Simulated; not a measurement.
# AlBr+ (doublet): trial inputs and their diagnosis

2 inputs are run for AlBr+ (doublet) as typed; the log has to tell whether the result can be used and what must change.

The runs use an electronic-structure code, Gaussian basis; the settings change from run to run.

24 further runs of the same task are left out: 8 for a known fault of the program, 8 that didn't finish, 8 set aside as unsound or not needed.

### 1 The geometry

The geometry is a PBE0/def2-TZVP stationary point (not a proven minimum) of the parent state, kept for this charge and spin. No spin-orbit coupling is included. 

2 atoms, charge 1, spin multiplicity 2.

Atoms are counted from 1 here; the program's logs count them from 0.

Bond lengths: Al1–Br2 2.527 Å.

### 2 Input 1

in.yaml

```yaml
crystal:
  periodic: [false, false, false]
  atoms:
    - {symbol: Al, position_ang: [0.000000, 0.000000, 0.000000]}
    - {symbol: Br, position_ang: [0.000000, 0.000000, 2.526700]}
basis:
  gaussian: {orbitals: 6-31G}
total_charge: 1
magnetization: {spin_polarized: false, initial_magnetization: 1}
correlation: {method: sc_nevpt2, electrons: all, active_space: {window: {electrons: 3, orbitals: 3}, states: [{multiplicity: 2, irrep: T2g, weights: [1]}]}}
```

On the command line:

```sh
$ dft run in.yaml --threads 1 --pin off --events-out ev --progress --plain --max-ram 2393MiB
```

Standard output:

```text
Functional definition: HF
  name "HF"
  cite "Fock, Z. Phys. 61, 126 (1930) doi:10.1007/BF01340294"
  parent pbe
  exchange = exact_x
  correlation = 0
667 factors; integrals over basis functions are off by at most 1.6e-7 eV
mean field evaluation 1: about -76560.6055 eV, gradient 2.5e1 eV
mean field evaluation 2: about -76560.6284 eV, gradient 2.5e1 eV
mean field evaluation 4: about -76564.0306 eV, gradient 1.8e0 eV
mean field evaluation 8: about -76564.0832 eV, gradient 3.4e-1 eV
mean field evaluation 16: about -76564.0979 eV, gradient 7.0e-5 eV
mean field evaluation 32: about -76563.7004 eV, gradient 4.2e-1 eV
mean field evaluation 64: about -76564.0767 eV, gradient 4.0e-1 eV
mean field -76564.09785998 eV, -2813.6786993449 hartree, gradient 3.9e-6 eV, S^2 0.750000; 5 other end points of the search recorded, 0 dependent functions left out
reference -76564.09785998 eV, -2813.6786993449 hartree; 24, 23 occupied and 18, 19 virtual orbitals, 667 factors
Error: the irrep T2g is not accepted for these orbitals, which take A1, B1, B2, A2, or 1 to 4
```

It took 0.99 s on 1 thread of Arm Neoverse V2, shared host.

**Diagnosis.** The run stopped with an error. The symmetry label isn't in the molecule's group. To mend it, name an irrep that the log lists.

### 3 Input 2

in.yaml

```yaml
crystal:
  periodic: [false, false, false]
  atoms:
    - {symbol: Al, position_ang: [0.300000, 0.300000, 2.526700]}
    - {symbol: Br, position_ang: [0.000000, 0.000000, 2.526700]}
basis:
  gaussian: {orbitals: 6-31G}
total_charge: 1
magnetization: {spin_polarized: false, initial_magnetization: 1}
correlation: {method: fic_mrcisd_q, electrons: outside_noble_gas, active_space: {window: {electrons: 5, orbitals: 7}}}
```

Launched as before.

Standard output:

```text
Functional definition: HF
  name "HF"
  cite "Fock, Z. Phys. 61, 126 (1930) doi:10.1007/BF01340294"
  parent pbe
  exchange = exact_x
  correlation = 0
428 factors; integrals over basis functions are off by at most 7.7e-5 eV
mean field evaluation 1: about -74898.2783 eV, gradient 9.5e1 eV
mean field evaluation 2: about -74898.8416 eV, gradient 9.5e1 eV
mean field evaluation 4: about -74905.9480 eV, gradient 4.4e0 eV
mean field evaluation 8: about -74905.9598 eV, gradient 7.7e-5 eV
mean field evaluation 16: about -74905.9598 eV, gradient 3.9e-6 eV
mean field evaluation 32: about -74905.3422 eV, gradient 7.5e-1 eV
a density is far from that of the atoms, so the factors are made again for it
492 factors; integrals over basis functions are off by at most 2.5e-5 eV
mean field evaluation 64: about -74905.9608 eV, gradient 2.7e-1 eV
mean field -74905.96027353 eV, -2752.7432669687 hartree, gradient 1.8e-6 eV, S^2 0.750000; 3 other end points of the search recorded, 0 dependent functions left out
reference -74905.96027353 eV, -2752.7432669687 hartree; 24, 23 occupied and 18, 19 virtual orbitals, 492 factors
state -74906.30688049 eV, -2752.7560045395 hartree
contracted CI cycle   1: correlation 0.00000000 eV, 0.0000000000 hartree, residual 8.74e0 eV
contracted CI cycle   2: correlation -0.60181020 eV, -0.0221161169 hartree, residual 1.52e0 eV
contracted CI cycle   3: correlation -0.62547044 eV, -0.0229856147 hartree, residual 4.86e-1 eV
contracted CI cycle   4: correlation -0.62881785 eV, -0.0231086299 hartree, residual 2.05e-1 eV
contracted CI cycle   5: correlation -0.62937584 eV, -0.0231291355 hartree, residual 8.83e-2 eV
contracted CI cycle   6: correlation -0.62947296 eV, -0.0231327044 hartree, residual 3.39e-2 eV
contracted CI cycle   7: correlation -0.62948632 eV, -0.0231331958 hartree, residual 1.22e-2 eV
contracted CI cycle   8: correlation -0.62948793 eV, -0.0231332546 hartree, residual 3.66e-3 eV
contracted CI cycle   9: correlation -0.62948806 eV, -0.0231332597 hartree, residual 1.18e-3 eV
state -74906.30688049 eV, -2752.7560045395 hartree; corrected -74906.94141502 eV, -2752.7793232534 hartree
Total energy: -74906.94141502 eV, -2752.7793232534 hartree
```

It took 10 s on 1 thread of Arm Neoverse V2, shared host.

**Diagnosis.** The run converged, which proves nothing about the input. One atom lies on top of another. The shortest distance is 0.42 Å, against 2.53 Å in the geometry of step 1. Its energy belongs to another geometry. Fix: restore its position.

### 4 Summary

| input | level | ended | cause | time |
| --- | --- | --- | --- | --- |
| 1 | NEVPT2(3,3)/6-31G | stopped by an error | the symmetry label isn't in the molecule's group | 0.99 s |
| 2 | MRCISD+Q(5,7)/6-31G | converged | one atom lies on top of another | 10 s |

1 stopped by an error, 1 converged. The input that converges on a wrong geometry or spin is the dangerous one: no error points at it, so geometry and ⟨S²⟩ have to be checked.
